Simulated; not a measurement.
**SO2: structure and electronic properties**

The task, for SO2: find the equilibrium cell, compute bands, density of states and charges and locate the band edges and the effective masses.

Computed with an electronic-structure code (DFT r2SCAN, scalar-relativistic, plane waves, PAW, unless a step's input says otherwise).

## Step 1: The structure to begin with

The structure is orthorhombic, space group Aea2 (No. 41). The conventional cell has a = 6.070 Å, b = 5.940 Å, c = 6.140 Å, α = 90.00°, β = 90.00°, γ = 90.00°. Around S (site symmetry 2) lie 2 O at 1.43 Å. O (site symmetry 1) is surrounded by 1 S at 1.43 Å.

As a file:

```cif
data_structure
_symmetry_space_group_name_H-M 'P 1'
_symmetry_Int_Tables_number 1
_cell_length_a 6.0700
_cell_length_b 4.2715
_cell_length_c 4.2715
_cell_angle_alpha 88.103
_cell_angle_beta 90.000
_cell_angle_gamma 90.000
_cell_volume 110.69
loop_
_atom_site_label
_atom_site_type_symbol
_atom_site_fract_x
_atom_site_fract_y
_atom_site_fract_z
_atom_site_occupancy
S1 S 0.00000 0.00000 0.00000 1
S2 S 0.50000 0.50000 0.50000 1
O1 O 0.14000 0.26800 0.96800 1
O2 O 0.86000 0.96800 0.26800 1
O3 O 0.36000 0.76800 0.46800 1
O4 O 0.64000 0.46800 0.76800 1
```

Source of the structure: the Crystallography Open Database.

## Step 2: A first look at the start

File input.yaml:

```yaml
crystal:
  lattice:
    - [6.07, 0.0, 0.0]
    - [0.0, 2.97, 3.07]
    - [0.0, -2.97, 3.07]
  atoms:
    - { symbol: S, position: [0.0, 0.0, 0.0] }
    - { symbol: S, position: [0.5, 0.5, 0.5] }
    - { symbol: O, position: [0.14, 0.268, 0.968] }
    - { symbol: O, position: [0.86, 0.968, 0.268] }
    - { symbol: O, position: [0.36, 0.768, 0.468] }
    - { symbol: O, position: [0.64, 0.468, 0.768] }
basis:
  ecutwfc: 500
kpoints:
  mp_grid: { grid: [4, 4, 4] }
hamiltonian:
  xc: r2scan
scf:
  occupations: { method: gaussian, width: 0.1 }
output:
  forces: true
  stress: true
  eigenvalues: true
```

The run is started by

```console
$ dft run input.yaml --threads 8 --pin off --max-ram 22528MiB --backend cpu --events-out ev --progress --plain --runs-dir out
```

The log of the run, shortened:

```text
[...]
SCF converged after 7 iterations
Free energy (F): -4081.759008 eV
[...]
E sigma→0 (E₀):  -4081.759008 eV
Fermi energy:    1.239932 eV
[...]
--- Forces (eV/Å), atoms counted from 1 ---
  atom   1  S      0.00000000    -0.00000000    -1.26452584
  atom   2  S      0.00000000    -0.00000000    -1.26452584
  atom   3  O      0.39532489     0.41541045     0.63227801
  atom   4  O     -0.39532489    -0.41541045     0.63227801
  atom   5  O     -0.39532489     0.41541045     0.63227801
  atom   6  O      0.39532489    -0.41541045     0.63227801
[...]
--- Stress (GPa, compression-positive) ---
        1.897616      -0.000000       0.000000
       -0.000000       2.188740       0.000000
        0.000000       0.000000       2.818900
  P = ⅓ Tr σ = 2.3018 GPa (23.018 kbar)
--- Band table (eV; the first three rows and the last of 21) ---
  k-point 0: bands = ["-23.1777", "-22.9939", "-20.6043", "-20.5411", "-9.1767", "-8.6581", "-5.9233", "-5.7221", "-5.3117", "-5.2083", "-5.0792", "-4.8945", "-2.9029", "-2.1845", "-1.9836", "-1.7489", "-1.5078", "-0.9586", "2.7744", "3.1536", "7.2201", "8.5814", "9.1946"]
[...]
```

Wall time 2.2 s (8 threads of an x86-64 CPU, shared host); peak memory 0.69 GiB.

Read-out: pressure 2.3 GPa, largest force 1.26 eV/Å, gap on this mesh 3.07 eV. 

## Step 3: A loose first relaxation

input.yaml, as its differences from that of step 2:

```diff
@@ -15,3 +15,3 @@
 kpoints:
-  mp_grid: { grid: [4, 4, 4] }
+  mp_grid: { grid: [4, 6, 6] }
 hamiltonian:
@@ -24 +24,6 @@
   eigenvalues: true
+relax:
+  adjacent_minimum: "off"
+  f_tol: 0.05
+  max_steps: 80
+  cell: { stress_tol: 0.5 }
```

The run is started by

```console
$ dft run input.yaml --threads 8 --pin off --max-ram 22528MiB --backend cpu --events-out ev --progress --plain --runs-dir out
```

The log of the run:

```text
Warning: RAYON_NUM_THREADS=8 ignored (pool sized by the plan → 8); use --threads N
Engine: dft, x86_64-unknown-linux-gnu
Pseudopotentials: kind: paw
Pseudopotential: S, paw, valence charge 6, recommended cutoff 500 eV (meta_gga), S.paw
Pseudopotential: O, paw, valence charge 6, recommended cutoff 500 eV (meta_gga), O.paw
Functional definition: r2SCAN
  parameter k0 = 0.174
  parameter k1 = 0.065
  parameter a1 = 4.9479
  exchange = r2scan_x(k0 = k0, k1 = k1, a1 = a1)
  correlation = r2scan_c
Crystal: 6 atoms, lattice volume = 110.691 Å³
Basis set: ecut = 500 eV, 2803 PW (Γ), exchange–correlation on 180×128×128 points (64 copies of the dense FFT grid, shifted against one another)
Bands: 24, of which v1, the nominal top of the filled ones, is band 18 counted from 1 (17 counted from 0)
Symmetry: 4 space group operations
Space group: Aea2 (ITA 41), of the structure as read, at distance tolerance 4.8e-5 Å
k-points: 39 of 144 (time reversal used)
Non-local potential: S, projectors of the file, l = 0: 2, l = 1: 2, l = 2: 2
Non-local potential: O, projectors of the file, l = 0: 2, l = 1: 2, l = 2: 1
PAW form: soft (Blöchl's): semilocal exchange-correlation on the pseudo side does not see the compensation charge
PAW frozen core: S, regenerated for the run's functional (the file was generated under x = pbe(κ = 0.804, μ = 0.2195149727645171), c = pbe(β = 0.06672455060314922))
PAW frozen core: O, regenerated for the run's functional (the file was generated under x = pbe(κ = 0.804, μ = 0.2195149727645171), c = pbe(β = 0.06672455060314922))
PAW one-centre angular grid: S, 302 points (default); XC on 160 Gauss nodes
PAW one-centre angular grid: O, 302 points (default); XC on 160 Gauss nodes
Initial density: superposition of atomic densities (neutral atoms: chi_scale 0, normalization atom), corrected by the library's trained network
Initial wavefunctions: pseudopotential atomic-orbital guess
Functional: x = r2scan, c = r2scan; τ floored in thin density (d = 2e-4 eV/Å³)
SCF iter   1: F=—  HF=-4081.697547 eV  |F-HF|=—  |Δ(HF+E_count)|=         —  Δρ=7.18e-3  dr2=3.51e-2  dr2_τ=6.62e-1  ethr=1.77e-3  ⟨swp⟩=6.2  Hψ=5348  notcnv=0
preconditioner: auto → Resta (q_TF=auto, 2.263 Å⁻¹)  ε∞=3.3  [insulator: Δε(μ)=3.086 eV  Ē_g=13.159 eV  σ=0.100 eV  W_gap=1.00  n_scr=20 (ndim 8)  ℏωp=20.0 eV  f_vac=0.145  D(μ)=0.00/eV (n_scr^D=0)  ε∞_Penn≈3.3]
SCF iter   2: F=—  HF=-4081.763077 eV  |F-HF|=—  |Δ(HF+E_count)|=   6.55e-2  Δρ=4.45e-3  dr2=8.06e-3  dr2_τ=1.15e-3  ethr=9.74e-5  ⟨swp⟩=2.0  Hψ=2114  notcnv=0  defer=65
SCF iter   3: F=—  HF=-4081.759031 eV  |F-HF|=—  |Δ(HF+E_count)|=   4.05e-3  Δρ=1.11e-3  dr2=1.00e-3  dr2_τ=2.78e-4  ethr=2.24e-5  ⟨swp⟩=2.0  Hψ=1417  notcnv=0  defer=65
SCF iter   4: F=—  HF=-4081.758950 eV  |F-HF|=—  |Δ(HF+E_count)|=   8.13e-5  Δρ=3.08e-4  dr2=9.10e-5  dr2_τ=1.03e-5  ethr=2.78e-6  ⟨swp⟩=2.2  Hψ=1406  notcnv=0  defer=65
SCF iter   5: F=—  HF=-4081.758975 eV  |F-HF|=—  |Δ(HF+E_count)|=   2.51e-5  Δρ=1.20e-4  dr2=1.34e-5  dr2_τ=1.66e-6  ethr=2.53e-7  ⟨swp⟩=2.5  Hψ=1529  notcnv=0  defer=65
SCF iter   6: F=—  HF=-4081.758981 eV  |F-HF|=—  |Δ(HF+E_count)|=   6.39e-6  Δρ=3.80e-5  dr2=1.25e-6  dr2_τ=5.42e-8  ethr=3.72e-8  ⟨swp⟩=2.8  Hψ=1632  notcnv=0  defer=65
SCF iter   7: F=-4081.758982 eV  HF=-4081.758982 eV  |F-HF|=2.94e-8  |Δ(HF+E_count)|=   7.99e-7  Δρ=3.28e-6  dr2=1.65e-8  dr2_τ=8.83e-10  ethr=2.78e-10  ⟨swp⟩=9.2  Hψ=4903  notcnv=0
SCF 1 converged in 7 iterations: F = -4081.758982 eV  dr2 = 1.65e-8
relax step   1: F+E_penalty+E_count = -4081.75898221 eV  Δ(F+E_penalty+E_count) = +0.000e0 eV  max|allowed force component| = 1.265e0 eV/Å  Δτ_max = 0.0000 Å  P = +2.302 GPa  Ω = 110.691 Å³  (7 SCF iters, dr2 threshold 1.00e-7 eV, accepted)
Crystal: 6 atoms, lattice volume = 111.238 Å³
Basis set: ecut = 500 eV, 2823 PW (Γ), exchange–correlation on 180×128×128 points (64 copies of the dense FFT grid, shifted against one another)
Initial density: handed on by an earlier stage of this run
Initial wavefunctions: those handed on with the density
iter 1 solved again at ethr=4.60e-6 eV; its pass at ethr=3.10e-3 eV (dr2=1.66e-3 eV) is discarded
SCF iter   1: F=—  HF=-4081.778166 eV  |F-HF|=—  |Δ(HF+E_count)|=         —  Δρ=1.56e-3  dr2=1.68e-3  dr2_τ=3.44e-3  ethr=4.60e-6  ⟨swp⟩=2.2  Hψ=4943  notcnv=0
preconditioner: auto → Resta (q_TF=auto, 2.261 Å⁻¹)  ε∞=3.0  [insulator: Δε(μ)=3.044 eV  Ē_g=14.866 eV  σ=0.100 eV  W_gap=1.00  n_scr=20 (ndim 8)  ℏωp=21.1 eV  f_vac=0.155  D(μ)=0.00/eV (n_scr^D=0)  ε∞_Penn≈3.0]
SCF iter   2: F=—  HF=-4081.779075 eV  |F-HF|=—  |Δ(HF+E_count)|=   9.09e-4  Δρ=6.57e-4  dr2=3.26e-4  dr2_τ=1.89e-5  ethr=4.60e-6  ⟨swp⟩=2.2  Hψ=1559  notcnv=0
SCF iter   3: F=—  HF=-4081.779020 eV  |F-HF|=—  |Δ(HF+E_count)|=   5.45e-5  Δρ=2.09e-4  dr2=4.12e-5  dr2_τ=7.57e-6  ethr=9.05e-7  ⟨swp⟩=2.6  Hψ=1538  notcnv=0
SCF iter   4: F=—  HF=-4081.779016 eV  |F-HF|=—  |Δ(HF+E_count)|=   3.81e-6  Δρ=6.33e-5  dr2=3.67e-6  dr2_τ=2.82e-7  ethr=1.14e-7  ⟨swp⟩=2.3  Hψ=1551  notcnv=0
SCF iter   5: F=-4081.779018 eV  HF=-4081.779018 eV  |F-HF|=1.80e-7  |Δ(HF+E_count)|=   1.97e-6  Δρ=1.57e-5  dr2=2.93e-7  dr2_τ=2.22e-8  ethr=1.67e-9  ⟨swp⟩=7.2  Hψ=4556  notcnv=0
SCF 2 converged in 5 iterations: F = -4081.779018 eV  dr2 = 2.93e-7
relax step   2: F+E_penalty+E_count = -4081.77901846 eV  Δ(F+E_penalty+E_count) = -2.004e-2 eV  max|allowed force component| = 8.204e-1 eV/Å  Δτ_max = 0.0028 Å  P = +1.256 GPa  Ω = 111.238 Å³  energy of the carried Pulay correction = -1.789e-4 eV  (5 SCF iters, dr2 threshold 6.00e-7 eV, accepted)
Crystal: 6 atoms, lattice volume = 111.351 Å³
Basis set: ecut = 500 eV, 2821 PW (Γ), exchange–correlation on 180×128×128 points (64 copies of the dense FFT grid, shifted against one another)
iter 1 solved again at ethr=1.42e-5 eV; its pass at ethr=3.10e-3 eV (dr2=5.12e-3 eV) is discarded
SCF iter   1: F=—  HF=-4081.792555 eV  |F-HF|=—  |Δ(HF+E_count)|=         —  Δρ=2.88e-3  dr2=5.02e-3  dr2_τ=2.16e-2  ethr=1.42e-5  ⟨swp⟩=2.0  Hψ=5454  notcnv=0
preconditioner: auto → Resta (q_TF=auto, 2.260 Å⁻¹)  ε∞=3.1  [insulator: Δε(μ)=3.019 eV  Ē_g=14.739 eV  σ=0.100 eV  W_gap=1.00  n_scr=20 (ndim 8)  ℏωp=21.1 eV  f_vac=0.154  D(μ)=0.00/eV (n_scr^D=0)  ε∞_Penn≈3.1]
SCF iter   2: F=—  HF=-4081.795225 eV  |F-HF|=—  |Δ(HF+E_count)|=   2.67e-3  Δρ=1.45e-3  dr2=1.32e-3  dr2_τ=4.62e-5  ethr=1.40e-5  ⟨swp⟩=2.9  Hψ=1827  notcnv=0
SCF iter   3: F=—  HF=-4081.795021 eV  |F-HF|=—  |Δ(HF+E_count)|=   2.05e-4  Δρ=2.53e-4  dr2=4.37e-5  dr2_τ=6.06e-6  ethr=3.65e-6  ⟨swp⟩=2.3  Hψ=1504  notcnv=0
SCF iter   4: F=—  HF=-4081.795037 eV  |F-HF|=—  |Δ(HF+E_count)|=   1.64e-5  Δρ=1.37e-4  dr2=1.68e-5  dr2_τ=2.31e-6  ethr=1.21e-7  ⟨swp⟩=2.0  Hψ=1631  notcnv=0
SCF iter   5: F=—  HF=-4081.795037 eV  |F-HF|=—  |Δ(HF+E_count)|=   1.37e-7  Δρ=3.93e-5  dr2=1.56e-6  dr2_τ=2.17e-7  ethr=4.68e-8  ⟨swp⟩=2.3  Hψ=1456  notcnv=0
SCF iter   6: F=-4081.795038 eV  HF=-4081.795038 eV  |F-HF|=7.02e-8  |Δ(HF+E_count)|=   5.35e-7  Δρ=1.96e-5  dr2=3.64e-7  dr2_τ=1.10e-8  ethr=1.67e-9  ⟨swp⟩=5.6  Hψ=4075  notcnv=0
SCF 3 converged in 6 iterations: F = -4081.795038 eV  dr2 = 3.64e-7
relax step   3: F+E_penalty+E_count = -4081.79503777 eV  Δ(F+E_penalty+E_count) = -1.602e-2 eV  max|allowed force component| = 7.562e-2 eV/Å  Δτ_max = 0.0099 Å  P = -0.254 GPa  Ω = 111.351 Å³  energy of the carried Pulay correction = -2.158e-4 eV  (6 SCF iters, dr2 threshold 6.00e-7 eV, accepted)
Crystal: 6 atoms, lattice volume = 110.846 Å³
Basis set: ecut = 500 eV, 2805 PW (Γ), exchange–correlation on 180×128×128 points (64 copies of the dense FFT grid, shifted against one another)
iter 1 solved again at ethr=2.66e-6 eV; its pass at ethr=3.10e-3 eV (dr2=9.58e-4 eV) is discarded
SCF iter   1: F=—  HF=-4081.795987 eV  |F-HF|=—  |Δ(HF+E_count)|=         —  Δρ=9.89e-4  dr2=8.93e-4  dr2_τ=2.27e-3  ethr=2.66e-6  ⟨swp⟩=2.8  Hψ=4984  notcnv=0
preconditioner: auto → Resta (q_TF=auto, 2.262 Å⁻¹)  ε∞=3.1  [insulator: Δε(μ)=3.033 eV  Ē_g=14.759 eV  σ=0.100 eV  W_gap=1.00  n_scr=20 (ndim 8)  ℏωp=21.2 eV  f_vac=0.151  D(μ)=0.00/eV (n_scr^D=0)  ε∞_Penn≈3.1]
SCF iter   2: F=—  HF=-4081.796497 eV  |F-HF|=—  |Δ(HF+E_count)|=   5.11e-4  Δρ=4.78e-4  dr2=1.23e-4  dr2_τ=2.88e-5  ethr=2.48e-6  ⟨swp⟩=2.0  Hψ=1560  notcnv=0
SCF iter   3: F=—  HF=-4081.796488 eV  |F-HF|=—  |Δ(HF+E_count)|=   9.34e-6  Δρ=2.14e-4  dr2=2.90e-5  dr2_τ=1.69e-6  ethr=3.41e-7  ⟨swp⟩=2.1  Hψ=1647  notcnv=0
SCF iter   4: F=—  HF=-4081.796489 eV  |F-HF|=—  |Δ(HF+E_count)|=   8.54e-7  Δρ=3.01e-5  dr2=6.51e-7  dr2_τ=4.45e-8  ethr=8.06e-8  ⟨swp⟩=3.1  Hψ=1602  notcnv=0
SCF iter   5: F=-4081.796490 eV  HF=-4081.796490 eV  |F-HF|=1.23e-8  |Δ(HF+E_count)|=   5.67e-7  Δρ=6.66e-6  dr2=4.88e-8  dr2_τ=5.56e-9  ethr=9.93e-10  ⟨swp⟩=6.0  Hψ=4182  notcnv=0
SCF 4 converged in 5 iterations: F = -4081.796490 eV  dr2 = 4.88e-8
relax step   4: F+E_penalty+E_count = -4081.79648957 eV  Δ(F+E_penalty+E_count) = -1.452e-3 eV  max|allowed force component| = 8.203e-3 eV/Å  Δτ_max = 0.0036 Å  P = -0.050 GPa  Ω = 110.846 Å³  energy of the carried Pulay correction = -5.073e-5 eV  (5 SCF iters, dr2 threshold 3.57e-7 eV, accepted)
Initial wavefunctions: pseudopotential atomic-orbital guess (no wavefunctions were taken with the density)
iter 1 solved again at ethr=8.57e-7 eV; its pass at ethr=3.10e-3 eV (dr2=3.09e-4 eV) is discarded
SCF iter   1: F=—  HF=-4081.796341 eV  |F-HF|=—  |Δ(HF+E_count)|=         —  Δρ=9.12e-5  dr2=3.17e-7  dr2_τ=5.67e-7  ethr=8.57e-7  ⟨swp⟩=3.2  Hψ=7725  notcnv=0
eigensolver tolerance schedule: the retry pair's looser diagonalisation over-reported the residual by 970.95 of it (diagonalisation noise at 0.37 of the residual, at the tolerance the schedule requests for it); recorded, not acted on — ethr = c·dr2/N_el stays at c = 1.0e-1
preconditioner: auto → Resta (q_TF=auto, 2.262 Å⁻¹)  ε∞=3.1  [insulator: Δε(μ)=3.031 eV  Ē_g=14.749 eV  σ=0.100 eV  W_gap=1.00  n_scr=20 (ndim 8)  ℏωp=21.2 eV  f_vac=0.151  D(μ)=0.00/eV (n_scr^D=0)  ε∞_Penn≈3.1]
SCF iter   2: F=—  HF=-4081.796468 eV  |F-HF|=—  |Δ(HF+E_count)|=   1.27e-4  Δρ=4.61e-5  dr2=8.41e-8  dr2_τ=1.44e-6  ethr=8.82e-10  ⟨swp⟩=2.8  Hψ=1831  notcnv=0
SCF iter   3: F=—  HF=-4081.796461 eV  |F-HF|=—  |Δ(HF+E_count)|=   6.35e-6  Δρ=1.02e-5  dr2=3.21e-8  dr2_τ=5.56e-8  ethr=2.34e-10  ⟨swp⟩=2.0  Hψ=1638  notcnv=0
SCF iter   4: F=-4081.796461 eV  HF=-4081.796461 eV  |F-HF|=3.55e-11  |Δ(HF+E_count)|=   2.54e-7  Δρ=1.07e-6  dr2=1.04e-9  dr2_τ=1.48e-10  ethr=1.67e-11  ⟨swp⟩=3.3  Hψ=4055  notcnv=0
SCF 5 converged in 4 iterations: F = -4081.796461 eV  dr2 = 1.04e-9
relax step   5: F+E_penalty+E_count = -4081.79646092 eV  Δ(F+E_penalty+E_count) = +2.865e-5 eV  max|allowed force component| = 8.167e-3 eV/Å  Δτ_max = 0.0000 Å  P = -0.051 GPa  Ω = 110.846 Å³  stress off target by 7.54e-2 GPa  SCF on the basis re-selected at this cell (its energy is not comparable with the rows above)  (4 SCF iters)
basis re-selected at this cell: Δ(F+E_penalty+E_count) = +2.865e-5 eV, ΔP = -0.001 GPa vs the last step (what re-selecting the basis moved, of the pressure what is left beyond the Pulay correction that the steps carried, after the strain that the cell walked since its last selection, with what the two solves' SCF thresholds leave and, on support functions, any second-order correction that the steps lacked; it is no measure of the basis error at this ecutwfc). This SCF's stress stands 7.54e-2 GPa from its target on what of the cell is left free (relax.cell.stress_tol is 5.00e-1 GPa) and its largest allowed force component is 8.17e-3 eV/Å (relax.f_tol is 5.00e-2 eV/Å): within both
SCF converged after 4 iterations
Free energy (F): -4081.796461 eV
Harris-Foulkes:  -4081.796461 eV  (|F-HF|=3.55e-11)
Internal energy: -4081.796461 eV  (E = F + TS)
E sigma→0 (E₀):  -4081.796461 eV
Fermi energy:    1.125088 eV
--- Per-component energies (eV) ---
  E_band       = -293.877007
  E_kinetic    = 917.894429
  E_local      = -2459.670190  (includes V_loc(G=0)·N_el)
  E_nonlocal   = 247.750714
  E_hartree    = 863.632324
  E_xc         = -470.553054
  E_vxc        = -608.024336  (∫ρ·V_xc dr)
  E_paw        = -1859.275963  (= ΣΔE_a)
  E_vpaw       = -158.851522  (= ΣTr[D̂ρ^β])
  E_aug_tail   = 0.003972  (compensation charges beyond the density's cutoff)
  E_vtau       = 39.755971  (kinetic-family band-sum trace: ∫τ·v_τ [+ j·A + Jᵃ·Aᵃ] dr)
  E_ewald      = -1321.231395
  E_core_change = -0.347297  (= ΣΔE_core)
  E_smearing   = -0.000000  (= −TS)
  E_closure    = -0.000000  (closes the sum)
  Σ components = -4081.796461   (vs F -4081.796461, Δ=0.00e0)
--- Forces (eV/Å), atoms counted from 1 ---
  atom   1  S      0.00000000     0.00000000    -0.00522801
  atom   2  S      0.00000000    -0.00000000    -0.00522801
  atom   3  O     -0.00210427    -0.00816663     0.00260629
  atom   4  O      0.00210427     0.00816663     0.00260629
  atom   5  O      0.00210427    -0.00816663     0.00260629
  atom   6  O     -0.00210427     0.00816663     0.00260629
  max |Σ_I F_I| component: 3.09e-5 eV/Å
--- Stress (GPa, compression-positive) ---
       -0.061112      -0.000000       0.000000
       -0.000000      -0.075387       0.000000
        0.000000       0.000000      -0.016459
  P = ⅓ Tr σ = -0.0510 GPa (-0.510 kbar)
--- Band table (eV; the first three rows and the last of 39) ---
  k-point 0: bands = ["-23.0045", "-22.8095", "-20.4052", "-20.3500", "-9.2842", "-8.7524", "-5.8556", "-5.6902", "-5.2753", "-5.1421", "-4.9892", "-4.8288", "-2.8252", "-2.0507", "-1.8351", "-1.6154", "-1.5542", "-1.0392", "2.6405", "3.0122", "7.2541", "8.2744", "9.1034", "9.9258"]
  k-point 1: bands = ["-22.9855", "-22.8160", "-20.4042", "-20.3570", "-9.3125", "-8.8672", "-5.8072", "-5.6761", "-5.3599", "-5.2688", "-4.8985", "-4.7586", "-2.7165", "-2.0827", "-1.8380", "-1.7145", "-1.3549", "-1.0026", "2.7369", "3.0331", "7.3135", "8.3162", "8.9088", "9.7818"]
  k-point 2: bands = ["-22.9374", "-22.8389", "-20.3999", "-20.3733", "-9.3462", "-9.1043", "-5.7243", "-5.6598", "-5.4471", "-5.4039", "-4.8039", "-4.7093", "-2.5066", "-2.1808", "-1.8348", "-1.7704", "-1.0914", "-0.9324", "2.9711", "3.1080", "7.5162", "8.4129", "8.4383", "9.2308"]
  k-point 38: bands = ["-22.8549", "-22.8549", "-20.4024", "-20.4024", "-9.5076", "-9.5076", "-5.8138", "-5.8138", "-5.2603", "-5.2603", "-4.8808", "-4.8808", "-2.3336", "-2.3336", "-1.6776", "-1.6776", "-0.5403", "-0.5403", "3.4195", "3.4195", "7.6823", "7.6823", "8.3719", "8.3719"]
--- Relaxed structure (4 steps of the walk, 4 accepted, 1 SCFs on fresh bases) ---
  F+E_penalty+E_count = -4081.79646092 eV   max|allowed force component| = 8.167e-3 eV/Å   (the final SCF, on the basis selected at the relaxed cell)
  cell:  # Å, volume = 110.8461 Å³
    - [6.005387283632237, -1.801730066509912e-32, 2.4347703601485298e-33]
    - [-7.584289616093643e-33, 2.9670838186253667, 3.1104227196983247]
    - [1.0047138052883093e-32, -2.9670838186253667, 3.1104227196983247]
  atoms:
    - { symbol: S, position: [-1.1907766858709547e-20, -0.002319229530065793, -0.002319229530065793] }
    - { symbol: S, position: [0.5, 0.4976807704699343, 0.4976807704699343] }
    - { symbol: O, position: [0.13965280768380003, 0.2704663620662185, 0.9678528674638476] }
    - { symbol: O, position: [0.8603471923162, 0.9678528674638476, 0.2704663620662185] }
    - { symbol: O, position: [0.36034719231620005, 0.7704663620662184, 0.4678528674638475] }
    - { symbol: O, position: [0.6396528076838, 0.4678528674638475, 0.7704663620662184] }
```

It took 15 s on 8 threads of an x86-64 CPU, shared host; peak memory 0.8 GiB.

Relaxation path:

```csv
step,E - E(step 1) (eV/cell),largest force component (eV/Å),pressure (GPa),volume (Å³)
1,0.0000,1.2646,2.30,110.69
2,-0.0200,0.8204,1.26,111.24
3,-0.0361,0.0756,-0.25,111.35
4,-0.0375,0.0082,-0.05,110.85
5,-0.0375,0.0082,-0.05,110.85
```

Step 1 is the start. Step 5 repeats the geometry before it on a plane-wave basis chosen anew for that cell, so its energy need not be comparable with the rows above.

Lengths and angles in the start's conventional setting:

|  | before | after | change |
| --- | --- | --- | --- |
| a (Å) | 6.070 | 6.005 | -1.1 % |
| b (Å) | 5.940 | 5.934 | -0.1 % |
| c (Å) | 6.140 | 6.221 | +1.3 % |
| volume (Å³/atom) | 18.45 | 18.47 | +0.1 % |
| shortest distance (Å) | 1.429 | 1.442 | +1.0 % |
| space group (0.01 Å) | Aea2 | Aea2 | same |

Forces and stress were held to the start's 4 operations: a distortion of lower symmetry was not tested.

(Continued in part 2 of 3.)
